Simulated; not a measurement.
# C₆H₁₈N₂O₂Ti: one molecule under many settings, part 2 of 2

Gaussian basis; the settings change from run to run. The steps go on from the part before.

## (6) B3LYP5/def2-mTZVP

Set apart from the defaults: charge +1, multiplicity 2, atoms shaken by 0.15 Å, a point charge of 0.50 e beside it, high accuracy.

Input file in.yaml:

```yaml
crystal:
  periodic: [false, false, false]
  atoms:
    - {symbol: C, position_ang: [2.254326, -0.834855, -0.721986]}
    - {symbol: C, position_ang: [1.022112, -0.184191, -1.932932]}
    - {symbol: C, position_ang: [1.855546, 0.544258, -3.349028]}
    - {symbol: N, position_ang: [0.460889, 0.981817, -1.398687]}
    - {symbol: Ti, position_ang: [0.061488, 1.606667, 0.665646]}
    - {symbol: O, position_ang: [-1.315154, 2.808489, 0.121456]}
    - {symbol: O, position_ang: [1.610639, 2.245521, 1.521821]}
    - {symbol: N, position_ang: [-0.319749, 0.103901, 1.610159]}
    - {symbol: C, position_ang: [-2.015511, -0.704509, 1.370298]}
    - {symbol: C, position_ang: [-1.339885, -2.209148, 1.058168]}
    - {symbol: C, position_ang: [-2.805474, -0.804314, 2.616113]}
    - {symbol: H, position_ang: [2.608911, -1.618029, -1.331005]}
    - {symbol: H, position_ang: [1.473573, -1.270060, -0.204866]}
    - {symbol: H, position_ang: [3.042851, 0.067148, -0.844243]}
    - {symbol: H, position_ang: [0.621064, -0.754091, -2.247257]}
    - {symbol: H, position_ang: [1.104062, 0.674240, -3.684408]}
    - {symbol: H, position_ang: [2.436963, 1.031591, -2.719438]}
    - {symbol: H, position_ang: [2.504233, -0.478492, -3.624719]}
    - {symbol: H, position_ang: [0.261021, 1.784505, -2.098259]}
    - {symbol: H, position_ang: [-1.520822, 3.385633, 0.668488]}
    - {symbol: H, position_ang: [2.417071, 2.601278, 1.378750]}
    - {symbol: H, position_ang: [-0.266968, -0.456708, 2.232184]}
    - {symbol: H, position_ang: [-2.326142, -0.245070, 0.760664]}
    - {symbol: H, position_ang: [-0.467411, -2.503851, 1.597802]}
    - {symbol: H, position_ang: [-2.241743, -2.651529, 0.367869]}
    - {symbol: H, position_ang: [-0.738790, -2.309521, -0.409293]}
    - {symbol: H, position_ang: [-2.764482, 0.258826, 3.002621]}
    - {symbol: H, position_ang: [-3.197161, -1.206796, 2.655391]}
    - {symbol: H, position_ang: [-2.014393, -1.243185, 3.443236]}
basis:
  gaussian: {orbitals: def2-mTZVP, point_charges: [{charge: 0.50, position_ang: [7.821, 0.875, 0.980]}]}
total_charge: 1
magnetization: {spin_polarized: true, initial_magnetization: 1}
hamiltonian: {xc: {name: B3LYP5}}
accuracy: high
```

On the command line:

```
dft run in.yaml --threads 11 --pin off --events-out ev --progress --plain --max-ram 174080MiB --backend cuda --devices 0, --max-vram 75GiB
```

Log, cut to the lines that bear on the results:

```text
Functional definition: B3LYP5
  name "B3LYP5"
  cite "Stephens, Devlin, Chabalowski & Frisch, J. Phys. Chem. 98, 11623 (1994) doi:10.1021/j100096a001"
  cite "Becke, Phys. Rev. A 38, 3098 (1988) doi:10.1103/PhysRevA.38.3098"
  cite "Lee, Yang & Parr, Phys. Rev. B 37, 785 (1988) doi:10.1103/PhysRevB.37.785"
  cite "Vosko, Wilk & Nusair, Can. J. Phys. 58, 1200 (1980) doi:10.1139/p80-159"
[...]
6131 factors; integrals over basis functions are off by at most 1.1e-7 eV
[...]
mean field -36659.97972716 eV, -1347.2294059464 hartree, gradient 5.8e-8 eV, S^2 0.758383; 2 other end points of the search recorded, 0 dependent functions left out
reference -36659.97979675 eV, -1347.2294085039 hartree; 53, 52 occupied and 234, 235 virtual orbitals, 6131 factors
Total energy: -36659.97979675 eV, -1347.2294085039 hartree
```

It took 9 s on 1 × H100 with 11 threads of AMD EPYC 7R13, shared host; peak host memory 1.6 GiB.

⟨S²⟩ 0.758.

## (7) BLYP/def2-SVP

Input file in.yaml:

```yaml
crystal:
  periodic: [false, false, false]
  atoms:
    - {symbol: C, position_ang: [2.128404, -0.675845, -0.913937]}
    - {symbol: C, position_ang: [1.162583, -0.004097, -1.873753]}
    - {symbol: C, position_ang: [1.877882, 0.442301, -3.140275]}
    - {symbol: N, position_ang: [0.510739, 1.122005, -1.233365]}
    - {symbol: Ti, position_ang: [0.044390, 1.591349, 0.537971]}
    - {symbol: O, position_ang: [-1.367672, 2.715373, 0.354592]}
    - {symbol: O, position_ang: [1.451371, 2.287649, 1.438907]}
    - {symbol: N, position_ang: [-0.456761, 0.028045, 1.460148]}
    - {symbol: C, position_ang: [-1.692221, -0.710222, 1.285469]}
    - {symbol: C, position_ang: [-1.426010, -2.122567, 0.779532]}
    - {symbol: C, position_ang: [-2.515603, -0.722936, 2.565838]}
    - {symbol: H, position_ang: [2.590782, -1.549474, -1.379167]}
    - {symbol: H, position_ang: [1.612639, -1.002188, -0.008899]}
    - {symbol: H, position_ang: [2.922070, 0.020715, -0.626806]}
    - {symbol: H, position_ang: [0.406257, -0.752438, -2.163483]}
    - {symbol: H, position_ang: [1.180711, 0.908097, -3.842590]}
    - {symbol: H, position_ang: [2.655635, 1.172176, -2.898527]}
    - {symbol: H, position_ang: [2.344887, -0.406603, -3.646301]}
    - {symbol: H, position_ang: [0.085314, 1.737365, -1.919553]}
    - {symbol: H, position_ang: [-1.566040, 3.573328, 0.728640]}
    - {symbol: H, position_ang: [2.341826, 2.488202, 1.151869]}
    - {symbol: H, position_ang: [0.123846, -0.355569, 2.197115]}
    - {symbol: H, position_ang: [-2.272969, -0.182205, 0.518303]}
    - {symbol: H, position_ang: [-0.834714, -2.684113, 1.510163]}
    - {symbol: H, position_ang: [-2.359808, -2.666849, 0.614284]}
    - {symbol: H, position_ang: [-0.868610, -2.096142, -0.158575]}
    - {symbol: H, position_ang: [-2.721780, 0.296099, 2.897799]}
    - {symbol: H, position_ang: [-3.466629, -1.242426, 2.421287]}
    - {symbol: H, position_ang: [-1.970121, -1.237527, 3.363812]}
basis:
  gaussian: {orbitals: def2-SVP}
hamiltonian: {xc: {name: BLYP}}
output: {forces: true}
```

On the command line:

```
dft run in.yaml --threads 11 --pin off --events-out ev --progress --plain --max-ram 174080MiB --backend cpu
```

Log, cut to the lines that bear on the results:

```text
Functional definition: BLYP
  name "BLYP"
  cite "Becke, Phys. Rev. A 38, 3098 (1988) doi:10.1103/PhysRevA.38.3098"
  cite "Lee, Yang & Parr, Phys. Rev. B 37, 785 (1988) doi:10.1103/PhysRevB.37.785"
[...]
3002 factors; their error is unknown
[...]
mean field -36691.80856250 eV, -1348.3990940709 hartree, gradient 1.6e-5 eV, S^2 0.000000; 0 other end points of the search recorded, 0 dependent functions left out
[...]
reference -36691.80912914 eV, -1348.3991148944 hartree; 53, 53 occupied and 208, 208 virtual orbitals, 3002 factors
Total energy: -36691.80912914 eV, -1348.3991148944 hartree
Atom 0 at     2.128404    -0.675845    -0.913937 Å, force     0.056207    -0.138306     0.021077 eV/Å
Atom 1 at     1.162583    -0.004097    -1.873753 Å, force    -0.005856     0.058729     0.034971 eV/Å
Atom 2 at     1.877882     0.442301    -3.140275 Å, force     0.010363    -0.043518    -0.085709 eV/Å
[...]
Atom 19 at    -1.566040     3.573328     0.728640 Å, force    -0.169048     0.778265     0.361425 eV/Å
Atom 20 at     2.341826     2.488202     1.151869 Å, force     0.817843     0.174459    -0.263663 eV/Å
Atom 21 at     0.123846    -0.355569     2.197115 Å, force     0.423419    -0.260129     0.481249 eV/Å
Atom 22 at    -2.272969    -0.182205     0.518303 Å, force    -0.287688     0.253680    -0.364583 eV/Å
Atom 23 at    -0.834714    -2.684113     1.510163 Å, force     0.292288    -0.310550     0.340199 eV/Å
Atom 24 at    -2.359808    -2.666849     0.614284 Å, force    -0.454039    -0.319335    -0.098588 eV/Å
Atom 25 at    -0.868610    -2.096142    -0.158575 Å, force     0.259353    -0.035133    -0.460280 eV/Å
Atom 26 at    -2.721780     0.296099     2.897799 Å, force    -0.123137     0.504813     0.194895 eV/Å
Atom 27 at    -3.466629    -1.242426     2.421287 Å, force    -0.500296    -0.253188    -0.022609 eV/Å
Atom 28 at    -1.970121    -1.237527     3.363812 Å, force     0.240705    -0.248674     0.424041 eV/Å
Dipole moment:     0.122782     0.072940    -0.079469 e Å
```

It took 3 s on 11 threads of AMD EPYC 7R13, shared host; peak memory 0.58 GiB.

Largest force 0.877 eV/Å, dipole 0.79 D.

## (8) B2GP-PLYP/aug-cc-pVDZ

This run has unrestricted orbitals, high accuracy.

Edit in.yaml of step 7 so:

```diff
@@ -33,4 +33,6 @@
 basis:
-  gaussian: {orbitals: def2-SVP}
-hamiltonian: {xc: {name: BLYP}}
+  gaussian: {orbitals: aug-cc-pVDZ}
+magnetization: {spin_polarized: true, initial_magnetization: 0}
+hamiltonian: {xc: {name: B2GP-PLYP}}
+accuracy: high
 output: {forces: true}
```

On the command line:

```
dft run in.yaml --threads 11 --pin off --events-out ev --progress --plain --max-ram 174080MiB --backend cuda --devices 0, --max-vram 75GiB
```

Log, cut to the lines that bear on the results:

```text
Functional definition: B2GP-PLYP
  name "B2GP-PLYP"
  cite "Karton, Tarnopolsky, Lamère, Schatz & Martin, J. Phys. Chem. A 112, 12868 (2008) doi:10.1021/jp801805p"
  cite "Becke, Phys. Rev. A 38, 3098 (1988) doi:10.1103/PhysRevA.38.3098"
  cite "Lee, Yang & Parr, Phys. Rev. B 37, 785 (1988) doi:10.1103/PhysRevB.37.785"
[...]
8793 factors; integrals over basis functions are off by at most 5.4e-9 eV
[...]
mean field -36665.16955562 eV, -1347.4201286246 hartree, gradient 5.7e-8 eV, S^2 0.000000; 0 other end points of the search recorded, 0 dependent functions left out
15 core orbitals not correlated: weight in the atoms' cores, before any rotation towards them, 1.000 or more for the frozen orbitals, at most 0.000 for the correlated occupied ones
reference -36665.16959819 eV, -1347.4201301890 hartree; 38, 38 occupied and 398, 398 virtual orbitals, 8793 factors
[...]
Atom 19 at    -1.566040     3.573328     0.728640 Å, force    -0.037091     0.165674     0.073496 eV/Å
Atom 20 at     2.341826     2.488202     1.151869 Å, force     0.171064     0.044961    -0.047756 eV/Å
Atom 21 at     0.123846    -0.355569     2.197115 Å, force     0.149400    -0.066385     0.157734 eV/Å
Atom 22 at    -2.272969    -0.182205     0.518303 Å, force    -0.048975     0.078143    -0.096072 eV/Å
Atom 23 at    -0.834714    -2.684113     1.510163 Å, force     0.088759    -0.078390     0.117578 eV/Å
Atom 24 at    -2.359808    -2.666849     0.614284 Å, force    -0.151818    -0.070947    -0.027669 eV/Å
Atom 25 at    -0.868610    -2.096142    -0.158575 Å, force     0.079165     0.013290    -0.152360 eV/Å
Atom 26 at    -2.721780     0.296099     2.897799 Å, force    -0.034008     0.157511     0.046737 eV/Å
Atom 27 at    -3.466629    -1.242426     2.421287 Å, force    -0.150568    -0.083696    -0.038350 eV/Å
Atom 28 at    -1.970121    -1.237527     3.363812 Å, force     0.092776    -0.079739     0.120298 eV/Å
Dipole moment:     0.107881    -0.071163    -0.118245 e Å
```

Wall time 30 s (1 × H100 with 11 threads of AMD EPYC 7R13, shared host); peak host memory 13 GiB.

Largest force 0.323 eV/Å, dipole 0.84 D, ⟨S²⟩ 0.000.

## (9) wB97X-V/cc-pVTZ

Set apart from the defaults: charge -1, multiplicity 2, atoms shaken by 0.15 Å.

Input file in.yaml:

```yaml
crystal:
  periodic: [false, false, false]
  atoms:
    - {symbol: C, position_ang: [1.848413, -0.566519, -0.758044]}
    - {symbol: C, position_ang: [1.255208, -0.170303, -1.932176]}
    - {symbol: C, position_ang: [1.844914, 0.466596, -3.104385]}
    - {symbol: N, position_ang: [0.542431, 1.158951, -0.953474]}
    - {symbol: Ti, position_ang: [-0.008620, 1.726455, 0.505397]}
    - {symbol: O, position_ang: [-1.388866, 2.384780, 0.358242]}
    - {symbol: O, position_ang: [1.415617, 2.490684, 1.559826]}
    - {symbol: N, position_ang: [-0.484402, -0.081336, 1.702191]}
    - {symbol: C, position_ang: [-1.637843, -0.581992, 1.246435]}
    - {symbol: C, position_ang: [-1.414145, -1.887083, 1.048811]}
    - {symbol: C, position_ang: [-2.342174, -0.646984, 2.475381]}
    - {symbol: H, position_ang: [2.544820, -1.579358, -1.526357]}
    - {symbol: H, position_ang: [1.741437, -0.997059, 0.030826]}
    - {symbol: H, position_ang: [2.891610, 0.135020, -0.889008]}
    - {symbol: H, position_ang: [0.503893, -0.710285, -2.264307]}
    - {symbol: H, position_ang: [0.853704, 0.833487, -3.818031]}
    - {symbol: H, position_ang: [2.462903, 1.047576, -3.022204]}
    - {symbol: H, position_ang: [2.260084, -0.319439, -3.755593]}
    - {symbol: H, position_ang: [-0.116464, 1.968868, -1.794190]}
    - {symbol: H, position_ang: [-1.648986, 3.393864, 0.624016]}
    - {symbol: H, position_ang: [2.304505, 2.365284, 1.092725]}
    - {symbol: H, position_ang: [0.310163, -0.542172, 2.091137]}
    - {symbol: H, position_ang: [-2.216044, -0.318671, 0.521491]}
    - {symbol: H, position_ang: [-0.946593, -2.777531, 1.438927]}
    - {symbol: H, position_ang: [-2.320685, -2.915085, 0.456334]}
    - {symbol: H, position_ang: [-0.857400, -2.430761, -0.175173]}
    - {symbol: H, position_ang: [-2.603158, 0.217645, 2.951441]}
    - {symbol: H, position_ang: [-3.532665, -1.218617, 2.472600]}
    - {symbol: H, position_ang: [-2.005028, -1.274285, 3.028647]}
basis:
  gaussian: {orbitals: cc-pVTZ}
total_charge: -1
magnetization: {spin_polarized: true, initial_magnetization: 1}
hamiltonian: {xc: {name: wB97X-V}}
```

Launched as before.

Log, cut to the lines that bear on the results:

```text
Functional definition: wB97X-V
  name "wB97X-V"
  cite "Mardirossian & Head-Gordon, Phys. Chem. Chem. Phys. 16, 9904 (2014) doi:10.1039/C3CP54374A"
  cite "Becke, J. Chem. Phys. 107, 8554 (1997) doi:10.1063/1.475007"
  cite "Vydrov & Van Voorhis, J. Chem. Phys. 133, 244103 (2010) doi:10.1063/1.3521275"
[...]
      + integral(e_c_pw_opposite_spin*poly(b97_u_opposite, cos0, cos1)) + vv10(b, c)
3313 factors; their error is unknown
815 factors; integrals over basis functions are off by at most 1.1e-5 eV
[...]
mean field -36687.47553688 eV, -1348.2398583163 hartree, gradient 1.7e-5 eV, S^2 0.755678; 6 other end points of the search recorded, 0 dependent functions left out
reference -36687.47553694 eV, -1348.2398583184 hartree; 54, 53 occupied and 566, 567 virtual orbitals, 3313 factors
Total energy: -36687.47553694 eV, -1348.2398583184 hartree
```

Wall time 16 s (1 × H100 with 11 threads of AMD EPYC 7R13, shared host); peak host memory 1.8 GiB.

⟨S²⟩ 0.756.

## (10) r2SCAN/cc-pVTZ

Options: unrestricted orbitals, finite nuclei, D3(BJ) dispersion.

Input file in.yaml:

```yaml
crystal:
  periodic: [false, false, false]
  atoms:
    - {symbol: C, position_ang: [2.128404, -0.675845, -0.913937]}
    - {symbol: C, position_ang: [1.162583, -0.004097, -1.873753]}
    - {symbol: C, position_ang: [1.877882, 0.442301, -3.140275]}
    - {symbol: N, position_ang: [0.510739, 1.122005, -1.233365]}
    - {symbol: Ti, position_ang: [0.044390, 1.591349, 0.537971]}
    - {symbol: O, position_ang: [-1.367672, 2.715373, 0.354592]}
    - {symbol: O, position_ang: [1.451371, 2.287649, 1.438907]}
    - {symbol: N, position_ang: [-0.456761, 0.028045, 1.460148]}
    - {symbol: C, position_ang: [-1.692221, -0.710222, 1.285469]}
    - {symbol: C, position_ang: [-1.426010, -2.122567, 0.779532]}
    - {symbol: C, position_ang: [-2.515603, -0.722936, 2.565838]}
    - {symbol: H, position_ang: [2.590782, -1.549474, -1.379167]}
    - {symbol: H, position_ang: [1.612639, -1.002188, -0.008899]}
    - {symbol: H, position_ang: [2.922070, 0.020715, -0.626806]}
    - {symbol: H, position_ang: [0.406257, -0.752438, -2.163483]}
    - {symbol: H, position_ang: [1.180711, 0.908097, -3.842590]}
    - {symbol: H, position_ang: [2.655635, 1.172176, -2.898527]}
    - {symbol: H, position_ang: [2.344887, -0.406603, -3.646301]}
    - {symbol: H, position_ang: [0.085314, 1.737365, -1.919553]}
    - {symbol: H, position_ang: [-1.566040, 3.573328, 0.728640]}
    - {symbol: H, position_ang: [2.341826, 2.488202, 1.151869]}
    - {symbol: H, position_ang: [0.123846, -0.355569, 2.197115]}
    - {symbol: H, position_ang: [-2.272969, -0.182205, 0.518303]}
    - {symbol: H, position_ang: [-0.834714, -2.684113, 1.510163]}
    - {symbol: H, position_ang: [-2.359808, -2.666849, 0.614284]}
    - {symbol: H, position_ang: [-0.868610, -2.096142, -0.158575]}
    - {symbol: H, position_ang: [-2.721780, 0.296099, 2.897799]}
    - {symbol: H, position_ang: [-3.466629, -1.242426, 2.421287]}
    - {symbol: H, position_ang: [-1.970121, -1.237527, 3.363812]}
basis:
  gaussian: {orbitals: cc-pVTZ, nuclear_model: gaussian}
magnetization: {spin_polarized: true, initial_magnetization: 0}
hamiltonian: {xc: {name: r2SCAN}, dispersion: d3bj}
output: {forces: true}
```

The command is unchanged.

Log, cut to the lines that bear on the results:

```text
Warning: the engine holds no damping parameters fitted to this dispersion correction and functional, so the run takes those fitted to r2scan beside the three-body term, which d3bj leaves out (hamiltonian.dispersion, under Limitations)
Functional definition: r2SCAN
  name "r2SCAN"
  cite "Furness, Kaplan, Ning, Perdew & Sun, J. Phys. Chem. Lett. 11, 8208 (2020) doi:10.1021/acs.jpclett.0c02405"
  cite "Furness, Kaplan, Ning, Perdew & Sun, J. Phys. Chem. Lett. 11, 9248 (2020) doi:10.1021/acs.jpclett.0c03077"
  parent r2scan
[...]
3255 factors; their error is unknown
[...]
mean field -36707.83555355 eV, -1348.9880751284 hartree, gradient 7.7e-5 eV, S^2 0.000000; 0 other end points of the search recorded, 0 dependent functions left out
[...]
reference -36707.83559421 eV, -1348.9880766225 hartree; 53, 53 occupied and 567, 567 virtual orbitals, 3255 factors
Total energy: -36708.09378053 eV, -1348.9975647949 hartree
[...]
Atom 18 at     0.085314     1.737365    -1.919553 Å, force    -0.031300     0.047393    -0.052323 eV/Å
Atom 19 at    -1.566040     3.573328     0.728640 Å, force    -0.005370     0.102217     0.051018 eV/Å
Atom 20 at     2.341826     2.488202     1.151869 Å, force     0.102742     0.013368    -0.051742 eV/Å
Atom 21 at     0.123846    -0.355569     2.197115 Å, force     0.047362    -0.063333     0.062871 eV/Å
Atom 22 at    -2.272969    -0.182205     0.518303 Å, force     0.009152     0.018277    -0.011105 eV/Å
Atom 23 at    -0.834714    -2.684113     1.510163 Å, force    -0.004666     0.014659    -0.004148 eV/Å
Atom 24 at    -2.359808    -2.666849     0.614284 Å, force     0.012659     0.005941     0.002697 eV/Å
Atom 25 at    -0.868610    -2.096142    -0.158575 Å, force    -0.003520     0.001653     0.015985 eV/Å
Atom 26 at    -2.721780     0.296099     2.897799 Å, force     0.004101    -0.019562    -0.004031 eV/Å
Atom 27 at    -3.466629    -1.242426     2.421287 Å, force     0.013536     0.006070     0.003470 eV/Å
Atom 28 at    -1.970121    -1.237527     3.363812 Å, force     0.000233     0.007471    -0.016890 eV/Å
Dipole moment:     0.112639    -0.030414    -0.104962 e Å
```

It took 6 s on 1 × H100 with 11 threads of AMD EPYC 7R13, shared host; peak host memory 1.5 GiB.

Largest force 0.259 eV/Å, dipole 0.75 D, ⟨S²⟩ 0.000.

## (11) The runs in one table

| level | charge | multiplicity | geometry | functions | energy (eV) | time |
| --- | --- | --- | --- | --- | --- | --- |
| BLYP/aug-pcseg-2 | 0 | 3 | scaled | 955 | -36702.196 | 33 s |
| HSE06/cc-pVTZ | 0 | 3 | shaken | 620 | -36667.050 | 15 s |
| PBEsol/x2c-TZVPPall | 0 | 1 | shaken | 626 | -36712.616 | 18 s |
| PBE-QIDH/cc-pVTZ | 0 | 3 | relaxed | 620 | -36686.017 | 20 s |
| B3LYP5/def2-mTZVP | 1 | 2 | shaken, point charge | 287 | -36659.980 | 9 s |
| BLYP/def2-SVP | 0 | 1 | relaxed | 261 | -36691.809 | 3 s |
| B2GP-PLYP/aug-cc-pVDZ | 0 | 1 | relaxed | 451 | -36689.136 | 30 s |
| wB97X-V/cc-pVTZ | -1 | 2 | shaken | 620 | -36687.476 | 16 s |
| r2SCAN/cc-pVTZ | 0 | 1 | relaxed | 620 | -36708.094 | 6 s |

## (12) Results

This closing draws on all 2 parts.

| quantity | value |
| --- | --- |
| runs | 9 |
| quickest | BLYP/def2-SVP, 3 s |
| slowest | BLYP/aug-pcseg-2, 33 s |
| spread of total energies, same state and geometry | 19.0 eV |
| dipole, same state and geometry | 0.75 to 0.84 D |

What this shows: Run time spans a factor of 11, from BLYP/def2-SVP to BLYP/aug-pcseg-2. The jobs differ in tasks and options as well as level. At the PBE0-D4/def2-TZVP geometry and in the same state, runs without warnings or point charges leave forces up to 0.88 eV/Å (BLYP/def2-SVP), against 45.0 eV/Å where the atoms were moved. At that geometry and state the dipole changes by 12 % between the lowest and highest value.
